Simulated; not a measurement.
**C₄H₆F₄: one molecule under many settings**

Aim: run C₄H₆F₄ under a spread of inputs, and see what each costs and gives.

Computed with an electronic-structure code, Gaussian basis. Level: the settings change from run to run.

## (1) The geometry

The structure was relaxed beforehand with PBE0-D4 in a triple-zeta def2 set.

SMILES `FCCC(F)(F)CF`, 14 atoms, charge 0, spin multiplicity 1.

Atoms are counted from 1 here; the program's logs count them from 0.

Bond lengths: F1–C2 1.384 Å, C2–C3 1.514 Å, C2–H9 1.092 Å, C2–H10 1.091 Å, C3–C4 1.510 Å, C3–H11 1.093 Å, C3–H12 1.093 Å, C4–F5 1.365 Å, C4–F6 1.361 Å, C4–C7 1.517 Å, C7–F8 1.373 Å, C7–H13 1.093 Å, C7–H14 1.093 Å. Angles: F1–C2–C3 108.0°, F1–C2–H9 108.1°, F1–C2–H10 107.8°, C3–C2–H9 111.2°, C3–C2–H10 112.5°, H9–C2–H10 109.1°, C2–C3–C4 115.2°, C2–C3–H11 110.3°, C2–C3–H12 108.5°, C4–C3–H11 108.5°, C4–C3–H12 106.4°, H11–C3–H12 107.7°, C3–C4–F5 108.5°, C3–C4–F6 109.5°, C3–C4–C7 117.7°, F5–C4–F6 106.7°, F5–C4–C7 105.4°, F6–C4–C7 108.6° and more.

## (2) CAM-B3LYP/def2-SVPD

Options: the search for lower states set to light.

The input, in.yaml:

```yaml
crystal:
  periodic: [false, false, false]
  atoms:
    - {symbol: F, position_ang: [0.270603, 2.627509, -1.168605]}
    - {symbol: C, position_ang: [0.301055, 1.249276, -1.051394]}
    - {symbol: C, position_ang: [0.069804, 0.898443, 0.403169]}
    - {symbol: C, position_ang: [0.287633, -0.553932, 0.755682]}
    - {symbol: F, position_ang: [0.162481, -0.693817, 2.107960]}
    - {symbol: F, position_ang: [1.563256, -0.911410, 0.442275]}
    - {symbol: C, position_ang: [-0.661078, -1.574538, 0.156177]}
    - {symbol: F, position_ang: [-0.587687, -1.553129, -1.214884]}
    - {symbol: H, position_ang: [1.279648, 0.902009, -1.390388]}
    - {symbol: H, position_ang: [-0.469210, 0.841541, -1.707053]}
    - {symbol: H, position_ang: [-0.941605, 1.180447, 0.705146]}
    - {symbol: H, position_ang: [0.770644, 1.472833, 1.014764]}
    - {symbol: H, position_ang: [-0.373389, -2.566293, 0.512927]}
    - {symbol: H, position_ang: [-1.685055, -1.348238, 0.463223]}
basis:
  gaussian: {orbitals: def2-SVPD}
hamiltonian: {xc: {name: CAM-B3LYP}}
scf: {lower_state_search: light}
output: {forces: true}
```

On the command line:

```sh
> dft run in.yaml --threads 2 --pin off --events-out ev --progress --plain --max-ram 32768MiB --backend cpu
```

The program printed (excerpt; [...] marks lines left out):

```text
Functional definition: CAM-B3LYP
  name "CAM-B3LYP"
  cite "Yanai, Tew & Handy, Chem. Phys. Lett. 393, 51 (2004) doi:10.1016/j.cplett.2004.06.011"
  cite "Iikura, Tsuneda, Yanai & Hirao, J. Chem. Phys. 115, 3540 (2001) doi:10.1063/1.1383587"
  cite "Becke, Phys. Rev. A 38, 3098 (1988) doi:10.1103/PhysRevA.38.3098"
  cite "Lee, Yang & Parr, Phys. Rev. B 37, 785 (1988) doi:10.1103/PhysRevB.37.785"
  cite "Vosko, Wilk & Nusair, Can. J. Phys. 58, 1200 (1980) doi:10.1139/p80-159"
[...]
  # Exact exchange under (alpha + beta erf(omega r))/r, Becke's under what is left of 1/r.
[...]
1800 factors; their error is unknown
679 factors; integrals over basis functions are off by at most 1.8e-5 eV
[...]
mean field -15098.27620148 eV, -554.8514164254 hartree, gradient 2.9e-5 eV, S^2 0.000000; 0 other end points of the search recorded, 0 dependent functions left out
[...]
reference -15098.27635009 eV, -554.8514218864 hartree; 33, 33 occupied and 187, 187 virtual orbitals, 1800 factors
Total energy: -15098.27635009 eV, -554.8514218864 hartree
Atom 0 at     0.270603     2.627509    -1.168605 Å, force    -0.004069     0.170270    -0.016742 eV/Å
Atom 1 at     0.301055     1.249276    -1.051394 Å, force    -0.002436    -0.052365     0.042147 eV/Å
Atom 2 at     0.069804     0.898443     0.403169 Å, force     0.040201    -0.032918    -0.026002 eV/Å
Atom 3 at     0.287633    -0.553932     0.755682 Å, force    -0.065672     0.033160    -0.078356 eV/Å
Atom 4 at     0.162481    -0.693817     2.107960 Å, force    -0.000177    -0.016652     0.126606 eV/Å
Atom 5 at     1.563256    -0.911410     0.442275 Å, force     0.112552    -0.045444    -0.020127 eV/Å
Atom 6 at    -0.661078    -1.574538     0.156177 Å, force     0.040120    -0.013406     0.069899 eV/Å
Atom 7 at    -0.587687    -1.553129    -1.214884 Å, force     0.026372     0.038046    -0.143127 eV/Å
Atom 8 at     1.279648     0.902009    -1.390388 Å, force     0.159342    -0.041437    -0.063728 eV/Å
Atom 9 at    -0.469210     0.841541    -1.707053 Å, force    -0.128636    -0.053348    -0.116026 eV/Å
Atom 10 at    -0.941605     1.180447     0.705146 Å, force    -0.174667     0.043399     0.053012 eV/Å
Atom 11 at     0.770644     1.472833     1.014764 Å, force     0.111487     0.087820     0.097071 eV/Å
Atom 12 at    -0.373389    -2.566293     0.512927 Å, force     0.055169    -0.162972     0.040931 eV/Å
Atom 13 at    -1.685055    -1.348238     0.463223 Å, force    -0.169587     0.045847     0.034441 eV/Å
Dipole moment:    -0.329142    -0.237858     0.122894 e Å
```

It took 8.5 s on 2 threads of AMD EPYC 7R13, shared host; peak memory 0.97 GiB.

Largest force 0.188 eV/Å, dipole 2.04 D.

## (3) SPW92/ANO-RCC-VTZP

Edit in.yaml of step 2 so:

```diff
@@ -18,5 +18,3 @@
 basis:
-  gaussian: {orbitals: def2-SVPD}
-hamiltonian: {xc: {name: CAM-B3LYP}}
-scf: {lower_state_search: light}
-output: {forces: true}
+  gaussian: {orbitals: ANO-RCC-VTZP}
+hamiltonian: {xc: {name: SPW92}}
```

On the command line:

```sh
> dft run in.yaml --threads 2 --pin off --events-out ev --progress --plain --max-ram 32768MiB --backend cuda --devices 0, --max-vram 18GiB
```

The program printed:

```text
Functional definition: SPW92
  name "SPW92"
  cite "Dirac, Proc. Camb. Phil. Soc. 26, 376 (1930) doi:10.1017/S0305004100016108"
  cite "Slater, Phys. Rev. 81, 385 (1951) doi:10.1103/PhysRev.81.385"
  cite "Perdew & Wang, Phys. Rev. B 45, 13244 (1992) doi:10.1103/PhysRevB.45.13244"
  exchange = slater_x
  correlation = pw_c
2058 factors; their error is unknown
mean field evaluation 1: about -15012.8558 eV, gradient 7.0e1 eV
mean field evaluation 2: about -15002.9653 eV, gradient 9.2e1 eV
mean field evaluation 4: about -15023.1540 eV, gradient 7.6e0 eV
mean field evaluation 8: about -15023.2347 eV, gradient 2.1e-1 eV
mean field evaluation 16: about -15023.1857 eV, gradient 2.9e-4 eV
mean field -15023.18565675 eV, -552.0918898046 hartree, gradient 3.1e-5 eV, S^2 0.000000; 0 other end points of the search recorded, 0 dependent functions left out
reference -15023.18574159 eV, -552.0918929223 hartree; 33, 33 occupied and 291, 291 virtual orbitals, 2058 factors
Total energy: -15023.18574159 eV, -552.0918929223 hartree
Relativity: scalar
```

Wall time 16 s (1 × H100 (card shared with other runs) with 2 threads of AMD EPYC 7R13, shared host); peak host memory 1 GiB.

## (4) wB97/def2-mTZVP

Edit in.yaml of step 3 so:

```diff
@@ -18,3 +18,4 @@
 basis:
-  gaussian: {orbitals: ANO-RCC-VTZP}
-hamiltonian: {xc: {name: SPW92}}
+  gaussian: {orbitals: def2-mTZVP}
+hamiltonian: {xc: {name: wB97}}
+output: {forces: true}
```

On the command line:

```sh
> dft run in.yaml --threads 2 --pin off --events-out ev --progress --plain --max-ram 32768MiB --backend cpu
```

The program printed (excerpt; [...] marks lines left out):

```text
Functional definition: wB97
  name "wB97"
  cite "Chai & Head-Gordon, J. Chem. Phys. 128, 084106 (2008) doi:10.1063/1.2834918"
  cite "Becke, J. Chem. Phys. 107, 8554 (1997) doi:10.1063/1.475007"
[...]
  # The coefficients of nought are those of the uniform gas.
[...]
      + integral(e_c_pw_opposite_spin*poly(b97_u_opposite, 1, cos1, cos2, cos3, cos4))
1572 factors; their error is unknown
494 factors; integrals over basis functions are off by at most 1.2e-5 eV
[...]
mean field -15116.99928660 eV, -555.5394771123 hartree, gradient 2.9e-5 eV, S^2 0.000000; 0 other end points of the search recorded, 0 dependent functions left out
[...]
reference -15116.99927686 eV, -555.5394767543 hartree; 33, 33 occupied and 137, 137 virtual orbitals, 1572 factors
Total energy: -15116.99927686 eV, -555.5394767543 hartree
[...]
Atom 4 at     0.162481    -0.693817     2.107960 Å, force    -0.060320    -0.056747     0.576207 eV/Å
Atom 5 at     1.563256    -0.911410     0.442275 Å, force     0.545747    -0.154054    -0.147173 eV/Å
Atom 6 at    -0.661078    -1.574538     0.156177 Å, force    -0.144222    -0.165393     0.500468 eV/Å
Atom 7 at    -0.587687    -1.553129    -1.214884 Å, force     0.042133     0.054324    -0.593841 eV/Å
Atom 8 at     1.279648     0.902009    -1.390388 Å, force     0.027691    -0.020895    -0.010541 eV/Å
Atom 9 at    -0.469210     0.841541    -1.707053 Å, force    -0.029266    -0.023484    -0.024267 eV/Å
Atom 10 at    -0.941605     1.180447     0.705146 Å, force    -0.021311     0.013639     0.004521 eV/Å
Atom 11 at     0.770644     1.472833     1.014764 Å, force    -0.003102     0.022188     0.003894 eV/Å
Atom 12 at    -0.373389    -2.566293     0.512927 Å, force     0.000270    -0.019837     0.004730 eV/Å
Atom 13 at    -1.685055    -1.348238     0.463223 Å, force    -0.024188     0.008328     0.010667 eV/Å
Dipole moment:    -0.328464    -0.239525     0.124561 e Å
```

It took 7.5 s on 2 threads of AMD EPYC 7R13, shared host; peak memory 0.42 GiB.

Largest force 0.598 eV/Å, dipole 2.04 D.

## (5) wB97X/def2-SVP

This run has multiplicity 3, coordinates scaled by 0.96, high accuracy.

The input, in.yaml:

```yaml
crystal:
  periodic: [false, false, false]
  atoms:
    - {symbol: F, position_ang: [0.259779, 2.522409, -1.121860]}
    - {symbol: C, position_ang: [0.289013, 1.199305, -1.009338]}
    - {symbol: C, position_ang: [0.067012, 0.862505, 0.387043]}
    - {symbol: C, position_ang: [0.276128, -0.531775, 0.725455]}
    - {symbol: F, position_ang: [0.155981, -0.666065, 2.023641]}
    - {symbol: F, position_ang: [1.500725, -0.874954, 0.424584]}
    - {symbol: C, position_ang: [-0.634635, -1.511557, 0.149930]}
    - {symbol: F, position_ang: [-0.564180, -1.491004, -1.166289]}
    - {symbol: H, position_ang: [1.228462, 0.865928, -1.334773]}
    - {symbol: H, position_ang: [-0.450442, 0.807879, -1.638770]}
    - {symbol: H, position_ang: [-0.903941, 1.133229, 0.676940]}
    - {symbol: H, position_ang: [0.739819, 1.413920, 0.974173]}
    - {symbol: H, position_ang: [-0.358453, -2.463641, 0.492410]}
    - {symbol: H, position_ang: [-1.617653, -1.294308, 0.444694]}
basis:
  gaussian: {orbitals: def2-SVP}
magnetization: {spin_polarized: true, initial_magnetization: 2}
hamiltonian: {xc: {name: wB97X}}
accuracy: high
output: {forces: true}
```

Launched as before.

The program printed:

```text
Functional definition: wB97X
  name "wB97X"
  cite "Chai & Head-Gordon, J. Chem. Phys. 128, 084106 (2008) doi:10.1063/1.2834918"
  cite "Becke, J. Chem. Phys. 107, 8554 (1997) doi:10.1063/1.475007"
  parameter omega = 0.3/bohr
  parameter cx = 0.157706
  parameter cx1 = 0.726479
  parameter cx2 = 1.04760
  parameter cx3 = -5.70635
  parameter cx4 = 13.2794
  parameter css1 = -4.33879
  parameter css2 = 18.2308
  parameter css3 = -31.7430
  parameter css4 = 17.2901
  parameter cos1 = 2.37031
  parameter cos2 = -11.3995
  parameter cos3 = 6.58405
  parameter cos4 = -3.78132
  # The coefficients of nought are those of the uniform gas.
  exchange = spin_sum(e_x_unif_sr(omega)*poly(b97_u_x, 1 - cx, cx1, cx2, cx3, cx4)) + cx*exact_x_sr(omega)
      + exact_x_lr(omega)
  correlation = spin_sum(e_c_pw_same_spin*poly(b97_u_same, 1, css1, css2, css3, css4))
      + integral(e_c_pw_opposite_spin*poly(b97_u_opposite, 1, cos1, cos2, cos3, cos4))
3437 factors; integrals over basis functions are off by at most 1.1e-8 eV
448 factors; integrals over basis functions are off by at most 1.9e-9 eV
mean field evaluation 1: about -15083.8807 eV, gradient 2.9e1 eV
mean field evaluation 2: about -15085.3948 eV, gradient 2.4e1 eV
mean field evaluation 4: about -15087.1841 eV, gradient 1.8e0 eV
mean field evaluation 8: about -15087.5391 eV, gradient 4.2e-1 eV
mean field evaluation 16: about -15087.5545 eV, gradient 2.8e-2 eV
mean field evaluation 32: about -15087.5546 eV, gradient 4.3e-4 eV
mean field evaluation 64: about -15087.5546 eV, gradient 7.9e-8 eV
mean field -15087.55458467 eV, -554.4574042748 hartree, gradient 7.9e-8 eV, S^2 2.003737; 6 other end points of the search recorded, 0 dependent functions left out
the calculation of the forces begins
reference -15087.55458306 eV, -554.4574042156 hartree; 34, 32 occupied and 108, 110 virtual orbitals, 3437 factors
Total energy: -15087.55458306 eV, -554.4574042156 hartree
Atom 0 at     0.259779     2.522409    -1.121860 Å, force    -0.034019     2.781499    -0.229659 eV/Å
Atom 1 at     0.289013     1.199305    -1.009338 Å, force     0.041352     0.241456    -0.259476 eV/Å
Atom 2 at     0.067012     0.862505     0.387043 Å, force    -1.229563     0.026333    -0.769996 eV/Å
Atom 3 at     0.276128    -0.531775     0.725455 Å, force     1.238614     1.354841    -1.646686 eV/Å
Atom 4 at     0.155981    -0.666065     2.023641 Å, force     0.491810    -0.670906     5.467244 eV/Å
Atom 5 at     1.500725    -0.874954     0.424584 Å, force     3.303339    -1.038723     0.207433 eV/Å
Atom 6 at    -0.634635    -1.511557     0.149930 Å, force    -2.196809    -1.250488     2.762487 eV/Å
Atom 7 at    -0.564180    -1.491004    -1.166289 Å, force    -0.127867    -0.384186    -6.260919 eV/Å
Atom 8 at     1.228462     0.865928    -1.334773 Å, force     1.876071    -0.891486    -0.670131 eV/Å
Atom 9 at    -0.450442     0.807879    -1.638770 Å, force    -1.492479    -1.089995    -1.207326 eV/Å
Atom 10 at    -0.903941     1.133229     0.676940 Å, force    -2.099614     0.648671     0.548209 eV/Å
Atom 11 at     0.739819     1.413920     0.974173 Å, force     1.531594     1.031603     1.363665 eV/Å
Atom 12 at    -0.358453    -2.463641     0.492410 Å, force     1.452642    -2.052728     0.577790 eV/Å
Atom 13 at    -1.617653    -1.294308     0.444694 Å, force    -2.755071     1.294109     0.117365 eV/Å
Dipole moment:     0.032055    -0.096959     0.183597 e Å
```

Wall time 1.9 min (2 threads of AMD EPYC 7R13, shared host); peak memory 1.8 GiB.

Largest force 6.274 eV/Å, dipole 1.01 D, ⟨S²⟩ 2.004.

## (6) B3LYP5/def2-SVP

This run has high accuracy.

The input, in.yaml:

```yaml
crystal:
  periodic: [false, false, false]
  atoms:
    - {symbol: F, position_ang: [0.270603, 2.627509, -1.168605]}
    - {symbol: C, position_ang: [0.301055, 1.249276, -1.051394]}
    - {symbol: C, position_ang: [0.069804, 0.898443, 0.403169]}
    - {symbol: C, position_ang: [0.287633, -0.553932, 0.755682]}
    - {symbol: F, position_ang: [0.162481, -0.693817, 2.107960]}
    - {symbol: F, position_ang: [1.563256, -0.911410, 0.442275]}
    - {symbol: C, position_ang: [-0.661078, -1.574538, 0.156177]}
    - {symbol: F, position_ang: [-0.587687, -1.553129, -1.214884]}
    - {symbol: H, position_ang: [1.279648, 0.902009, -1.390388]}
    - {symbol: H, position_ang: [-0.469210, 0.841541, -1.707053]}
    - {symbol: H, position_ang: [-0.941605, 1.180447, 0.705146]}
    - {symbol: H, position_ang: [0.770644, 1.472833, 1.014764]}
    - {symbol: H, position_ang: [-0.373389, -2.566293, 0.512927]}
    - {symbol: H, position_ang: [-1.685055, -1.348238, 0.463223]}
basis:
  gaussian: {orbitals: def2-SVP}
hamiltonian: {xc: {name: B3LYP5}}
accuracy: high
output: {forces: true}
```

Launched as before.

The program printed (excerpt; [...] marks lines left out):

```text
Functional definition: B3LYP5
  name "B3LYP5"
  cite "Stephens, Devlin, Chabalowski & Frisch, J. Phys. Chem. 98, 11623 (1994) doi:10.1021/j100096a001"
  cite "Becke, Phys. Rev. A 38, 3098 (1988) doi:10.1103/PhysRevA.38.3098"
  cite "Lee, Yang & Parr, Phys. Rev. B 37, 785 (1988) doi:10.1103/PhysRevB.37.785"
  cite "Vosko, Wilk & Nusair, Can. J. Phys. 58, 1200 (1980) doi:10.1139/p80-159"
[...]
3443 factors; integrals over basis functions are off by at most 8.3e-9 eV
[...]
mean field -15094.95134516 eV, -554.7292302091 hartree, gradient 5.0e-8 eV, S^2 0.000000; 0 other end points of the search recorded, 0 dependent functions left out
[...]
reference -15094.95138603 eV, -554.7292317109 hartree; 33, 33 occupied and 109, 109 virtual orbitals, 3443 factors
Total energy: -15094.95138603 eV, -554.7292317109 hartree
[...]
Atom 4 at     0.162481    -0.693817     2.107960 Å, force    -0.045199    -0.021724     0.289659 eV/Å
Atom 5 at     1.563256    -0.911410     0.442275 Å, force     0.265077    -0.067091    -0.117994 eV/Å
Atom 6 at    -0.661078    -1.574538     0.156177 Å, force     0.053903     0.068738    -0.243414 eV/Å
Atom 7 at    -0.587687    -1.553129    -1.214884 Å, force     0.014622     0.042877    -0.232659 eV/Å
Atom 8 at     1.279648     0.902009    -1.390388 Å, force     0.285826    -0.198867    -0.077819 eV/Å
Atom 9 at    -0.469210     0.841541    -1.707053 Å, force    -0.215211    -0.224196    -0.193904 eV/Å
Atom 10 at    -0.941605     1.180447     0.705146 Å, force    -0.273077     0.107003     0.090312 eV/Å
Atom 11 at     0.770644     1.472833     1.014764 Å, force     0.178724     0.167476     0.160900 eV/Å
Atom 12 at    -0.373389    -2.566293     0.512927 Å, force     0.080449    -0.283855     0.163635 eV/Å
Atom 13 at    -1.685055    -1.348238     0.463223 Å, force    -0.302625     0.037024     0.149398 eV/Å
Dipole moment:    -0.294341    -0.221849     0.114540 e Å
```

Wall time 11 s (2 threads of AMD EPYC 7R13, shared host); peak memory 0.82 GiB.

Largest force 0.457 eV/Å, dipole 1.85 D.

## (7) revPBE0/6-31G

This run has atoms shaken by 0.03 Å, D4 dispersion.

The input, in.yaml:

```yaml
crystal:
  periodic: [false, false, false]
  atoms:
    - {symbol: F, position_ang: [0.255558, 2.622351, -1.187245]}
    - {symbol: C, position_ang: [0.287169, 1.263562, -1.088538]}
    - {symbol: C, position_ang: [0.061934, 0.931437, 0.345229]}
    - {symbol: C, position_ang: [0.255677, -0.525561, 0.795617]}
    - {symbol: F, position_ang: [0.168386, -0.670506, 2.150885]}
    - {symbol: F, position_ang: [1.571657, -0.912259, 0.403310]}
    - {symbol: C, position_ang: [-0.675409, -1.567181, 0.167916]}
    - {symbol: F, position_ang: [-0.566959, -1.508697, -1.241000]}
    - {symbol: H, position_ang: [1.268001, 0.936175, -1.425207]}
    - {symbol: H, position_ang: [-0.501526, 0.794616, -1.708115]}
    - {symbol: H, position_ang: [-0.915455, 1.213670, 0.747882]}
    - {symbol: H, position_ang: [0.783076, 1.483112, 1.037994]}
    - {symbol: H, position_ang: [-0.388457, -2.624509, 0.527791]}
    - {symbol: H, position_ang: [-1.725243, -1.342636, 0.493633]}
basis:
  gaussian: {orbitals: 6-31G}
hamiltonian: {xc: {name: revPBE0}, dispersion: d4}
```

Launched as before.

The program printed (excerpt; [...] marks lines left out):

```text
Functional definition: revPBE0
  name "revPBE0"
  cite "Zhang & Yang, Phys. Rev. Lett. 80, 890 (1998) doi:10.1103/PhysRevLett.80.890"
  cite "Adamo & Barone, J. Chem. Phys. 110, 6158 (1999) doi:10.1063/1.478522"
  cite "Perdew, Burke & Ernzerhof, Phys. Rev. Lett. 77, 3865 (1996) doi:10.1103/PhysRevLett.77.3865"
[...]
1000 factors; integrals over basis functions are off by at most 1.8e-4 eV
[...]
mean field -15102.10834410 eV, -554.9922450688 hartree, gradient 1.4e-5 eV, S^2 0.000000; 0 other end points of the search recorded, 0 dependent functions left out
reference -15102.10836199 eV, -554.9922457263 hartree; 33, 33 occupied and 51, 51 virtual orbitals, 1000 factors
Total energy: -15102.72848873 eV, -555.0150349638 hartree
```

It took 1.6 s on 2 threads of AMD EPYC 7R13, shared host.

## (8) BLYP/aug-pcseg-2

This run has density fitting with cc-pVTZ-jkfit, the search for lower states set to full.

The input, in.yaml:

```yaml
crystal:
  periodic: [false, false, false]
  atoms:
    - {symbol: F, position_ang: [0.270603, 2.627509, -1.168605]}
    - {symbol: C, position_ang: [0.301055, 1.249276, -1.051394]}
    - {symbol: C, position_ang: [0.069804, 0.898443, 0.403169]}
    - {symbol: C, position_ang: [0.287633, -0.553932, 0.755682]}
    - {symbol: F, position_ang: [0.162481, -0.693817, 2.107960]}
    - {symbol: F, position_ang: [1.563256, -0.911410, 0.442275]}
    - {symbol: C, position_ang: [-0.661078, -1.574538, 0.156177]}
    - {symbol: F, position_ang: [-0.587687, -1.553129, -1.214884]}
    - {symbol: H, position_ang: [1.279648, 0.902009, -1.390388]}
    - {symbol: H, position_ang: [-0.469210, 0.841541, -1.707053]}
    - {symbol: H, position_ang: [-0.941605, 1.180447, 0.705146]}
    - {symbol: H, position_ang: [0.770644, 1.472833, 1.014764]}
    - {symbol: H, position_ang: [-0.373389, -2.566293, 0.512927]}
    - {symbol: H, position_ang: [-1.685055, -1.348238, 0.463223]}
basis:
  gaussian: {orbitals: aug-pcseg-2, fitting: {mean_field: cc-pVTZ-jkfit}}
hamiltonian: {xc: {name: BLYP}}
scf: {lower_state_search: full}
output: {forces: true}
```

On the command line:

```sh
> dft run in.yaml --threads 2 --pin off --events-out ev --progress --plain --max-ram 32768MiB --backend cuda --devices 0, --max-vram 18GiB
```

The program printed (excerpt; [...] marks lines left out):

```text
Functional definition: BLYP
  name "BLYP"
  cite "Becke, Phys. Rev. A 38, 3098 (1988) doi:10.1103/PhysRevA.38.3098"
  cite "Lee, Yang & Parr, Phys. Rev. B 37, 785 (1988) doi:10.1103/PhysRevB.37.785"
[...]
812 factors; integrals over basis functions are off by at most 7.7e-1 eV
[...]
mean field -15116.90983210 eV, -555.5361897202 hartree, gradient 3.8e-5 eV, S^2 0.000000; 0 other end points of the search recorded, 0 dependent functions left out
[...]
reference -15116.91028911 eV, -555.5362065148 hartree; 33, 33 occupied and 473, 473 virtual orbitals, 812 factors
Total energy: -15116.91028911 eV, -555.5362065148 hartree
Atom 0 at     0.270603     2.627509    -1.168605 Å, force    -0.015572     1.164405    -0.163481 eV/Å
Atom 1 at     0.301055     1.249276    -1.051394 Å, force     0.053444    -0.744077    -0.214224 eV/Å
[...]
Atom 4 at     0.162481    -0.693817     2.107960 Å, force    -0.125707    -0.134502     1.317752 eV/Å
Atom 5 at     1.563256    -0.911410     0.442275 Å, force     1.209477    -0.345072    -0.298302 eV/Å
Atom 6 at    -0.661078    -1.574538     0.156177 Å, force    -0.282411    -0.268453     0.732355 eV/Å
Atom 7 at    -0.587687    -1.553129    -1.214884 Å, force     0.003551    -0.070010    -1.156329 eV/Å
Atom 8 at     1.279648     0.902009    -1.390388 Å, force     0.134403    -0.049869    -0.079869 eV/Å
Atom 9 at    -0.469210     0.841541    -1.707053 Å, force    -0.092543    -0.054321    -0.113726 eV/Å
Atom 10 at    -0.941605     1.180447     0.705146 Å, force    -0.137839     0.064688     0.044497 eV/Å
Atom 11 at     0.770644     1.472833     1.014764 Å, force     0.083330     0.099781     0.090693 eV/Å
Atom 12 at    -0.373389    -2.566293     0.512927 Å, force     0.011491    -0.163635     0.056326 eV/Å
Atom 13 at    -1.685055    -1.348238     0.463223 Å, force    -0.169305     0.000151     0.045952 eV/Å
Dipole moment:    -0.297838    -0.214927     0.109173 e Å
```

Wall time 19 s (1 × H100 (card shared with other runs) with 2 threads of AMD EPYC 7R13, shared host); peak host memory 1 GiB.

Largest force 1.331 eV/Å, dipole 1.84 D.

(Continued in part 2 of 2.)
